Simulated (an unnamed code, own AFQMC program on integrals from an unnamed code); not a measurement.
# C₂H₆BrClGeO+ (doublet): quantum Monte Carlo beside coupled cluster as a vertical ion, def2-SVP

Aim: compute C₂H₆BrClGeO+ (doublet) with auxiliary-field quantum Monte Carlo on the same integrals as coupled cluster, and set the energies side by side.

Program: unnamed code, Gaussian basis, and an in-house AFQMC program on its integrals; all values are calculated. Level of theory: def2-SVP, frozen cores. These are calculated values, not measurements.

To be run: PBE (unrestricted); CCSD(T) on UHF; r2SCAN (unrestricted); PBE0 (unrestricted); B3LYP (unrestricted); wB97M-V (unrestricted); B2PLYP (unrestricted); MP2 on UHF; MP2 on UHF; Phaseless AFQMC, CISD trial on UHF.

## 1. What is computed

The geometry is that of the parent species, a PBE0/def2-SVP stationary point (not a proven minimum); the ion is not relaxed. No spin-orbit coupling is included. The filled d shell of Ge, Br may be among the frozen orbitals whatever the setting's name suggests; the logs give the count.

12 atoms, charge 1, spin multiplicity 2.

Atoms are counted from 1 here; the program's logs count them from 0.

Bond lengths: C1–O2 1.407 Å, C1–H7 1.100 Å, C1–H8 1.104 Å, C1–H9 1.104 Å, O2–Ge3 1.756 Å, Ge3–C4 1.921 Å, Ge3–Cl5 2.161 Å, Ge3–Br6 2.308 Å, C4–H10 1.098 Å, C4–H11 1.099 Å, C4–H12 1.099 Å. Angles: O2–C1–H7 107.9°, O2–C1–H8 111.8°, O2–C1–H9 111.8°, H7–C1–H8 108.4°, H7–C1–H9 108.3°, H8–C1–H9 108.4°, C1–O2–Ge3 122.7°, O2–Ge3–C4 108.9°, O2–Ge3–Cl5 108.0°, O2–Ge3–Br6 108.8°, C4–Ge3–Cl5 112.0°, C4–Ge3–Br6 112.3°, Cl5–Ge3–Br6 106.7°, Ge3–C4–H10 109.7°, Ge3–C4–H11 108.9°, Ge3–C4–H12 109.0°, H10–C4–H11 109.8°, H10–C4–H12 109.7° and more.

Geometry (Å):

```xyz
12

C    -1.2983   -1.5106    0.9245
O    -0.5560   -0.9077   -0.1077
Ge    0.3536    0.5775    0.1198
C     1.2329    1.0283   -1.5282
Cl    1.7631    0.2573    1.7263
Br   -1.0900    2.2343    0.8254
H    -1.7513   -2.4290    0.5224
H    -0.6602   -1.7833    1.7833
H    -2.1086   -0.8530    1.2861
H     1.8133    1.9510   -1.3972
H     1.9031    0.2047   -1.8109
H     0.4751    1.1751   -2.3099
```

## 2. PBE (unrestricted)

File in.yaml:

```yaml
crystal:
  periodic: [false, false, false]
  atoms:
    - {symbol: C, position_ang: [-1.298284, -1.510595, 0.924538]}
    - {symbol: O, position_ang: [-0.556017, -0.907676, -0.107677]}
    - {symbol: Ge, position_ang: [0.353642, 0.577504, 0.119769]}
    - {symbol: C, position_ang: [1.232941, 1.028338, -1.528173]}
    - {symbol: Cl, position_ang: [1.763080, 0.257284, 1.726318]}
    - {symbol: Br, position_ang: [-1.089953, 2.234343, 0.825356]}
    - {symbol: H, position_ang: [-1.751331, -2.428972, 0.522409]}
    - {symbol: H, position_ang: [-0.660153, -1.783337, 1.783305]}
    - {symbol: H, position_ang: [-2.108609, -0.852977, 1.286140]}
    - {symbol: H, position_ang: [1.813301, 1.950989, -1.397205]}
    - {symbol: H, position_ang: [1.903075, 0.204656, -1.810916]}
    - {symbol: H, position_ang: [0.475108, 1.175145, -2.309864]}
basis:
  gaussian: {orbitals: def2-SVP}
total_charge: 1
magnetization: {spin_polarized: true, initial_magnetization: 1}
hamiltonian: {xc: {name: PBE}}
output: {orbitals: {seedname: orbitals}}
```

Started as:

```sh
$ dft run in.yaml --threads 1 --pin off --events-out ev --progress --plain --max-ram 5632MiB --backend cpu
```

Standard output:

```text
Functional definition: PBE
  name "PBE"
  cite "Perdew, Burke & Ernzerhof, Phys. Rev. Lett. 77, 3865 (1996) doi:10.1103/PhysRevLett.77.3865"
  parent pbe
  parameter kappa = 0.804
  parameter beta = 0.06672455060314922
  exchange = pbe_x(kappa = kappa, mu = beta*pi^2/3)
  correlation = pbe_c(beta = beta)
1698 factors; their error is unknown
mean field evaluation 1: about -143224.8228 eV, gradient 6.9e1 eV
mean field evaluation 2: about -143039.3391 eV, gradient 1.7e2 eV
mean field evaluation 4: about -143243.5578 eV, gradient 2.6e1 eV
mean field evaluation 8: about -143246.4581 eV, gradient 1.3e1 eV
mean field evaluation 16: about -143247.6954 eV, gradient 3.4e0 eV
mean field evaluation 32: about -143247.2073 eV, gradient 5.1e0 eV
mean field evaluation 64: about -143247.6124 eV, gradient 6.4e-1 eV
mean field -143247.65745708 eV, -5264.2543147982 hartree, gradient 6.3e-6 eV, S^2 0.751798; 10 other end points of the search recorded, 0 dependent functions left out
reference -143247.65749672 eV, -5264.2543162550 hartree; 55, 54 occupied and 99, 100 virtual orbitals, 1698 factors
Total energy: -143247.65749672 eV, -5264.2543162550 hartree
```

Run time: 35 s. Hardware: 1 thread of AMD EPYC 7R13 (Zen 3), shared host; peak memory 4 GiB.

From the report: ⟨S²⟩ of the determinant 0.752 (pure doublet: 0.75).

## 3. CCSD(T) on UHF

in.yaml, as its differences from that of step 2:

```diff
@@ -19,3 +19,2 @@
 magnetization: {spin_polarized: true, initial_magnetization: 1}
-hamiltonian: {xc: {name: PBE}}
-output: {orbitals: {seedname: orbitals}}
+correlation: {method: ccsd_t, electrons: outside_noble_gas, hamiltonian_folder: ham}
```

Started as:

```sh
$ dft run in.yaml --threads 1 --pin off --events-out ev --progress --plain --max-ram 16896MiB --backend cuda --devices 0, --max-vram 18GiB
```

Standard output, shortened:

```text
Functional definition: HF
  name "HF"
  cite "Fock, Z. Phys. 61, 126 (1930) doi:10.1007/BF01340294"
  parent pbe
[...]
1511 factors; integrals over basis functions are off by at most 1.2e-3 eV
[...]
mean field -143140.15947887 eV, -5260.3038369636 hartree, gradient 5.0e-6 eV, S^2 0.761592; 23 other end points of the search recorded, 0 dependent functions left out
determinant -143140.15947887 eV, -5260.3038369636 hartree, with singles and doubles -143163.10099698 eV, -5261.1469222040 hartree
determinant -143139.68950790 eV, -5260.2865658491 hartree, with singles and doubles -143163.01088107 eV, -5261.1436105053 hartree
determinant -143139.62608076 eV, -5260.2842349446 hartree, with singles and doubles -143162.91984527 eV, -5261.1402650014 hartree
determinant -143139.42618955 eV, -5260.2768890781 hartree, with singles and doubles -143162.49403359 eV, -5261.1246167107 hartree
[...]
determinant -143139.62608076 eV, -5260.2842349446 hartree, with singles and doubles -143162.94274378 eV, -5261.1411065059 hartree
determinant -143139.09057998 eV, -5260.2645556538 hartree, with singles and doubles -143162.83025487 eV, -5261.1369726147 hartree
determinant -143138.84157421 eV, -5260.2554048607 hartree, with singles and doubles -143163.03941614 eV, -5261.1446591497 hartree
determinant -143138.66916183 eV, -5260.2490688225 hartree, with singles and doubles -143162.98193687 eV, -5261.1425468254 hartree
36 core orbitals not correlated: weight in the atoms' cores, before any rotation towards them, 0.961 or more for the frozen orbitals, at most 0.037 for the correlated occupied ones
reference -143140.15947887 eV, -5260.3038369636 hartree; 19, 18 occupied and 99, 100 virtual orbitals, 1511 factors
second order -20.92181011 eV of doubles, -0.00000000 eV of singles
cycle   1  -22.96321683 eV  change    2.2e-6 eV  update   5.0e-6
perturbative correction -0.66800517 eV, -0.0245487373 hartree
Total energy: -143163.79070087 eV, -5261.1722683542 hartree
```

It took 52 s on 1 × NVIDIA H100 80GB HBM3 with 1 thread of AMD EPYC 7R13 (Zen 3), shared host; peak host memory 4 GiB.

From the report: ⟨S²⟩ of the determinant 0.762 (pure doublet: 0.75); correlation -23.6312 eV; T1 0.031; largest double amplitude 0.02.

This run also writes the integrals to the folder ham.

## 4. r2SCAN (unrestricted)

in.yaml, as its differences from that of step 3:

```diff
@@ -19,2 +19,2 @@
 magnetization: {spin_polarized: true, initial_magnetization: 1}
-correlation: {method: ccsd_t, electrons: outside_noble_gas, hamiltonian_folder: ham}
+hamiltonian: {xc: {name: r2SCAN}}
```

Started as:

```sh
$ dft run in.yaml --threads 1 --pin off --events-out ev --progress --plain --max-ram 5632MiB --backend cpu
```

Standard output, shortened:

```text
Functional definition: r2SCAN
  name "r2SCAN"
  cite "Furness, Kaplan, Ning, Perdew & Sun, J. Phys. Chem. Lett. 11, 8208 (2020) doi:10.1021/acs.jpclett.0c02405"
  cite "Furness, Kaplan, Ning, Perdew & Sun, J. Phys. Chem. Lett. 11, 9248 (2020) doi:10.1021/acs.jpclett.0c03077"
  parent r2scan
[...]
1698 factors; their error is unknown
[...]
mean field -143273.43480257 eV, -5265.2016147724 hartree, gradient 8.7e-6 eV, S^2 0.753877; 10 other end points of the search recorded, 0 dependent functions left out
reference -143273.43481334 eV, -5265.2016151681 hartree; 55, 54 occupied and 99, 100 virtual orbitals, 1698 factors
Total energy: -143273.43481334 eV, -5265.2016151681 hartree
```

Run time: 61 s. Hardware: 1 thread of AMD EPYC 7R13 (Zen 3), shared host; peak memory 4 GiB.

From the report: ⟨S²⟩ of the determinant 0.754 (pure doublet: 0.75).

## 5. PBE0 (unrestricted)

in.yaml, as its differences from that of step 4:

```diff
@@ -19,2 +19,3 @@
 magnetization: {spin_polarized: true, initial_magnetization: 1}
-hamiltonian: {xc: {name: r2SCAN}}
+hamiltonian: {xc: {name: PBE0}}
+output: {orbitals: {seedname: orbitals}}
```

Launched as before.

Standard output, shortened:

```text
Functional definition: PBE0
  name "PBE0"
  cite "Adamo & Barone, J. Chem. Phys. 110, 6158 (1999) doi:10.1063/1.478522"
  cite "Perdew, Burke & Ernzerhof, Phys. Rev. Lett. 77, 3865 (1996) doi:10.1103/PhysRevLett.77.3865"
  parent pbe
[...]
1511 factors; integrals over basis functions are off by at most 1.2e-3 eV
[...]
mean field -143252.48290024 eV, -5264.4316465633 hartree, gradient 1.2e-5 eV, S^2 0.756991; 8 other end points of the search recorded, 0 dependent functions left out
reference -143252.48292879 eV, -5264.4316476126 hartree; 55, 54 occupied and 99, 100 virtual orbitals, 1511 factors
Total energy: -143252.48292879 eV, -5264.4316476126 hartree
```

Run time: 56 s. Hardware: 1 thread of AMD EPYC 7R13 (Zen 3), shared host; peak memory 4 GiB.

From the report: ⟨S²⟩ of the determinant 0.757 (pure doublet: 0.75).

## 6. B3LYP (unrestricted)

in.yaml, as its differences from that of step 5:

```diff
@@ -19,3 +19,2 @@
 magnetization: {spin_polarized: true, initial_magnetization: 1}
-hamiltonian: {xc: {name: PBE0}}
-output: {orbitals: {seedname: orbitals}}
+hamiltonian: {xc: {name: B3LYP}}
```

Same command.

Standard output, shortened:

```text
Functional definition: B3LYP
  name "B3LYP"
  cite "Stephens, Devlin, Chabalowski & Frisch, J. Phys. Chem. 98, 11623 (1994) doi:10.1021/j100096a001"
  cite "Becke, Phys. Rev. A 38, 3098 (1988) doi:10.1103/PhysRevA.38.3098"
  cite "Lee, Yang & Parr, Phys. Rev. B 37, 785 (1988) doi:10.1103/PhysRevB.37.785"
  cite "Vosko, Wilk & Nusair, Can. J. Phys. 58, 1200 (1980) doi:10.1139/p80-159"
[...]
1511 factors; integrals over basis functions are off by at most 1.2e-3 eV
[...]
mean field -143278.96927473 eV, -5265.4050028727 hartree, gradient 1.3e-5 eV, S^2 0.755327; 10 other end points of the search recorded, 0 dependent functions left out
reference -143278.96957265 eV, -5265.4050138210 hartree; 55, 54 occupied and 99, 100 virtual orbitals, 1511 factors
Total energy: -143278.96957265 eV, -5265.4050138210 hartree
```

It took 71 s on 1 thread of AMD EPYC 7R13 (Zen 3), shared host; peak memory 4 GiB.

From the report: ⟨S²⟩ of the determinant 0.755 (pure doublet: 0.75).

## 7. wB97M-V (unrestricted)

in.yaml, as its differences from that of step 6:

```diff
@@ -19,2 +19,3 @@
 magnetization: {spin_polarized: true, initial_magnetization: 1}
-hamiltonian: {xc: {name: B3LYP}}
+hamiltonian: {xc: {name: wB97M-V}}
+output: {orbitals: {seedname: orbitals}}
```

Same command.

Standard output, shortened:

```text
Functional definition: wB97M-V
  name "wB97M-V"
  cite "Mardirossian & Head-Gordon, J. Chem. Phys. 144, 214110 (2016) doi:10.1063/1.4952647"
  cite "Becke, J. Chem. Phys. 107, 8554 (1997) doi:10.1063/1.475007"
  cite "Vydrov & Van Voorhis, J. Chem. Phys. 133, 244103 (2010) doi:10.1063/1.3521275"
  # Of w^i u^j: cxij and so on, Table III.
[...]
  gx(w, u) = 1 - cx + cx01*u + cx10*w
  gss(w, u) = css00 + css04*u^4 + css10*w + css20*w^2 + css43*w^4*u^3
  gos(w, u) = cos00 + cos10*w + (cos20 + cos21*u)*w^2 + (cos60 + cos61*u)*w^6
[...]
      + integral(e_c_pw_mod_opposite_spin*gos(b97_w_opposite, b97_u_opposite)) + vv10(b, c)
1511 factors; integrals over basis functions are off by at most 1.2e-3 eV
360 factors; integrals over basis functions are off by at most 7.0e-6 eV
[...]
mean field -143266.74881793 eV, -5264.9559093686 hartree, gradient 7.5e-6 eV, S^2 0.757486; 6 other end points of the search recorded, 0 dependent functions left out
reference -143266.74886046 eV, -5264.9559109318 hartree; 55, 54 occupied and 99, 100 virtual orbitals, 1511 factors
Total energy: -143266.74886046 eV, -5264.9559109318 hartree
```

It took 2.2 min on 1 thread of AMD EPYC 7R13 (Zen 3), shared host; peak memory 4 GiB.

From the report: ⟨S²⟩ of the determinant 0.757 (pure doublet: 0.75).

## 8. B2PLYP (unrestricted)

in.yaml, as its differences from that of step 7:

```diff
@@ -19,3 +19,3 @@
 magnetization: {spin_polarized: true, initial_magnetization: 1}
-hamiltonian: {xc: {name: wB97M-V}}
-output: {orbitals: {seedname: orbitals}}
+hamiltonian: {xc: {name: B2PLYP}}
+correlation: {electrons: outside_noble_gas}
```

Launched as before.

Standard output, shortened:

```text
Functional definition: B2PLYP
  name "B2PLYP"
  cite "Grimme, J. Chem. Phys. 124, 034108 (2006) doi:10.1063/1.2148954"
  cite "Becke, Phys. Rev. A 38, 3098 (1988) doi:10.1103/PhysRevA.38.3098"
  cite "Lee, Yang & Parr, Phys. Rev. B 37, 785 (1988) doi:10.1103/PhysRevB.37.785"
[...]
1511 factors; integrals over basis functions are off by at most 1.2e-3 eV
[...]
mean field -143237.61658265 eV, -5263.8853194686 hartree, gradient 3.0e-6 eV, S^2 0.760065; 8 other end points of the search recorded, 0 dependent functions left out
36 core orbitals not correlated: weight in the atoms' cores, before any rotation towards them, 0.961 or more for the frozen orbitals, at most 0.037 for the correlated occupied ones
reference -143237.61676544 eV, -5263.8853261861 hartree; 19, 18 occupied and 99, 100 virtual orbitals, 1511 factors
second order -26.31698829 eV of doubles, -0.00000000 eV of singles
Total energy: -143244.72235228 eV, -5264.1464516861 hartree
```

Wall time 75 s (1 thread of AMD EPYC 7R13 (Zen 3), shared host); peak memory 4 GiB.

From the report: ⟨S²⟩ of the determinant 0.760 (pure doublet: 0.75).

## 9. MP2 on UHF

in.yaml, as its differences from that of step 8:

```diff
@@ -16,6 +16,5 @@
 basis:
-  gaussian: {orbitals: def2-SVP}
+  gaussian: {orbitals: def2-TZVPP}
 total_charge: 1
 magnetization: {spin_polarized: true, initial_magnetization: 1}
-hamiltonian: {xc: {name: B2PLYP}}
-correlation: {electrons: outside_noble_gas}
+correlation: {method: mp2, electrons: outside_noble_gas}
```

Started as:

```sh
$ dft run in.yaml --threads 1 --pin off --events-out ev --progress --plain --max-ram 16896MiB --backend cuda --devices 0, --max-vram 18GiB
```

Standard output, shortened:

```text
Functional definition: HF
  name "HF"
  cite "Fock, Z. Phys. 61, 126 (1930) doi:10.1007/BF01340294"
  parent pbe
[...]
1936 factors; integrals over basis functions are off by at most 1.1e-3 eV
[...]
mean field -143165.43940901 eV, -5261.2328572608 hartree, gradient 3.0e-6 eV, S^2 0.762552; 16 other end points of the search recorded, 0 dependent functions left out
36 core orbitals not correlated: weight in the atoms' cores, before any rotation towards them, 0.952 or more for the frozen orbitals, at most 0.047 for the correlated occupied ones
reference -143165.43940901 eV, -5261.2328572608 hartree; 19, 18 occupied and 260, 261 virtual orbitals, 1936 factors
second order -26.94481149 eV of doubles, -0.00000000 eV of singles
Total energy: -143192.38422050 eV, -5262.2230608192 hartree
```

It took 12 s on 1 × NVIDIA H100 80GB HBM3 with 1 thread of AMD EPYC 7R13 (Zen 3), shared host; peak host memory 4 GiB.

From the report: ⟨S²⟩ of the determinant 0.763 (pure doublet: 0.75).

## 10. MP2 on UHF

in.yaml, as its differences from that of step 9:

```diff
@@ -16,3 +16,3 @@
 basis:
-  gaussian: {orbitals: def2-TZVPP}
+  gaussian: {orbitals: "def2-QZVPP.json"}
 total_charge: 1
```

Same command.

Standard output, shortened:

```text
Functional definition: HF
  name "HF"
  cite "Fock, Z. Phys. 61, 126 (1930) doi:10.1007/BF01340294"
  parent pbe
[...]
3707 factors; integrals over basis functions are off by at most 7.7e-4 eV
[...]
mean field -143168.46956381 eV, -5261.3442133958 hartree, gradient 2.3e-6 eV, S^2 0.762642; 16 other end points of the search recorded, 0 dependent functions left out
36 core orbitals not correlated: weight in the atoms' cores, before any rotation towards them, 0.950 or more for the frozen orbitals, at most 0.048 for the correlated occupied ones
reference -143168.46956381 eV, -5261.3442133958 hartree; 19, 18 occupied and 544, 545 virtual orbitals, 3707 factors
second order -29.20354407 eV of doubles, -0.00000000 eV of singles
Total energy: -143197.67310787 eV, -5262.4174238453 hartree
```

Run time: 33 s. Hardware: 1 × NVIDIA H100 80GB HBM3 with 1 thread of AMD EPYC 7R13 (Zen 3), shared host; peak host memory 4 GiB.

From the report: ⟨S²⟩ of the determinant 0.763 (pure doublet: 0.75).

## 11. Phaseless AFQMC, CISD trial on UHF

It reads the integrals that the CCSD(T) run on this determinant wrote.

Started as:

```sh
$ afqmc ham --method phaseless --trial cisd --walkers 400 --populations 10 --least-time 60 --time-step 0.005 --steps-per-block 50 --equilibration-blocks 28 --max-blocks 4000 --target-error 0.00036 --factor-cut 1e-05 --start spin_pure --seed 3149 --release-times 0.21,0.42,0.63,0.9 --release-step 0.03 --release-every 5 --taylor-order 6
```

Standard output:

```text
orbitals 118  electrons 19 18  factors 1046 of 1511
reference energy -5260.30383696 Eh
CCSD correlation -0.84388295 Eh in 38 cycles, weight of the determinant in the CISD state 0.7060
energy of the start -5261.146986 Eh
 block  time / (1/Eh)  mean weight  energy / Eh
     1     0.250  1.0014  -5261.101556
     2     0.500  0.9999  -5261.120336
     3     0.750  0.9996  -5261.137291
     4     1.000  1.0012  -5261.152514
     5     1.250  1.0011  -5261.167551
     6     1.500  0.9984  -5261.163727
     7     1.750  0.9990  -5261.165245
     8     2.000  0.9998  -5261.168595
     9     2.250  0.9999  -5261.164455
    10     2.500  1.0006  -5261.165345
    13     3.250  0.9995  -5261.169854
    19     4.750  0.9993  -5261.170738
    25     6.250  0.9986  -5261.170401
    31     7.750  1.0006  -5261.172860
    37     9.250  0.9981  -5261.165749
    43    10.750  1.0009  -5261.164819
    49    12.250  1.0000  -5261.180003
    55    13.750  0.9994  -5261.172340
    61    15.250  1.0004  -5261.173605
    67    16.750  1.0013  -5261.165660
    73    18.250  1.0005  -5261.177172
    79    19.750  0.9992  -5261.168356
    85    21.250  0.9996  -5261.174696
    91    22.750  0.9993  -5261.167430
    97    24.250  0.9999  -5261.179376
   103    25.750  1.0023  -5261.173644
   109    27.250  1.0013  -5261.177932
   115    28.750  0.9993  -5261.173585
   121    30.250  0.9993  -5261.170838
   127    31.750  0.9977  -5261.165065
   133    33.250  1.0006  -5261.174422
   139    34.750  1.0009  -5261.180068
   145    36.250  0.9988  -5261.180815
   151    37.750  0.9993  -5261.173625
   157    39.250  1.0008  -5261.184281
   163    40.750  0.9971  -5261.186821
   169    42.250  0.9988  -5261.193352
   175    43.750  1.0014  -5261.189817
   181    45.250  1.0004  -5261.167727
   187    46.750  0.9995  -5261.176462
   193    48.250  0.9998  -5261.170848
   199    49.750  1.0008  -5261.179753
   205    51.250  1.0004  -5261.180469
   211    52.750  1.0014  -5261.175065
   217    54.250  1.0012  -5261.172441
   223    55.750  0.9988  -5261.181992
   229    57.250  0.9985  -5261.181530
   235    58.750  0.9981  -5261.181115
   241    60.250  1.0032  -5261.191648
error from the spread of 10 populations
released: time / (1/Eh)  energy / Eh  error  mean overlap
  0.21  -5261.181649  0.001061  0.9818
  0.42  -5261.180612  0.001358  0.9913
  0.63  -5261.182153  0.002484  0.9856
  0.90  -5261.183564  0.003494  0.9728
energy -5261.177473 +/- 0.001022 Eh
```

Energy -143163.9323 ± 0.0278 eV. Caveats: constraint bias not in the error; error above the target.

## 12. AFQMC on the ladder

On the UHF determinant, counted from CCSD(T) (a yardstick, not exact):

| level | energy (eV) | from CCSD(T) (kJ/mol) | statistical error (kJ/mol) |
| --- | --- | --- | --- |
| HF | -143140.1595 | +2280.1 |  |
| MP2 | -143161.0813 | +261.4 |  |
| CCSD | -143163.1227 | +64.5 |  |
| CCSD(T) | -143163.7907 | 0.0 |  |
| Phaseless AFQMC, CISD trial, step 0.005, 400 walkers | -143163.9323 | -13.7 | 2.7 |

The functionals' totals stand on their own zeros and serve differences with other points: PBE -143247.657 eV; r2SCAN -143273.435 eV; PBE0 -143252.483 eV; B3LYP -143278.970 eV; wB97M-V -143266.749 eV; B2PLYP -143244.722 eV.

## 13. Summary of results

```
                                       quantity               value
Phaseless AFQMC, CISD trial on UHF from CCSD(T)  -13.7 ± 2.7 kJ/mol
```

On UHF the phaseless walk with the CISD trial lies -13.7 kJ/mol from CCSD(T), 5 times its error bar. Error bars are statistical and leave out the constraint, the time step and what remains of the start.
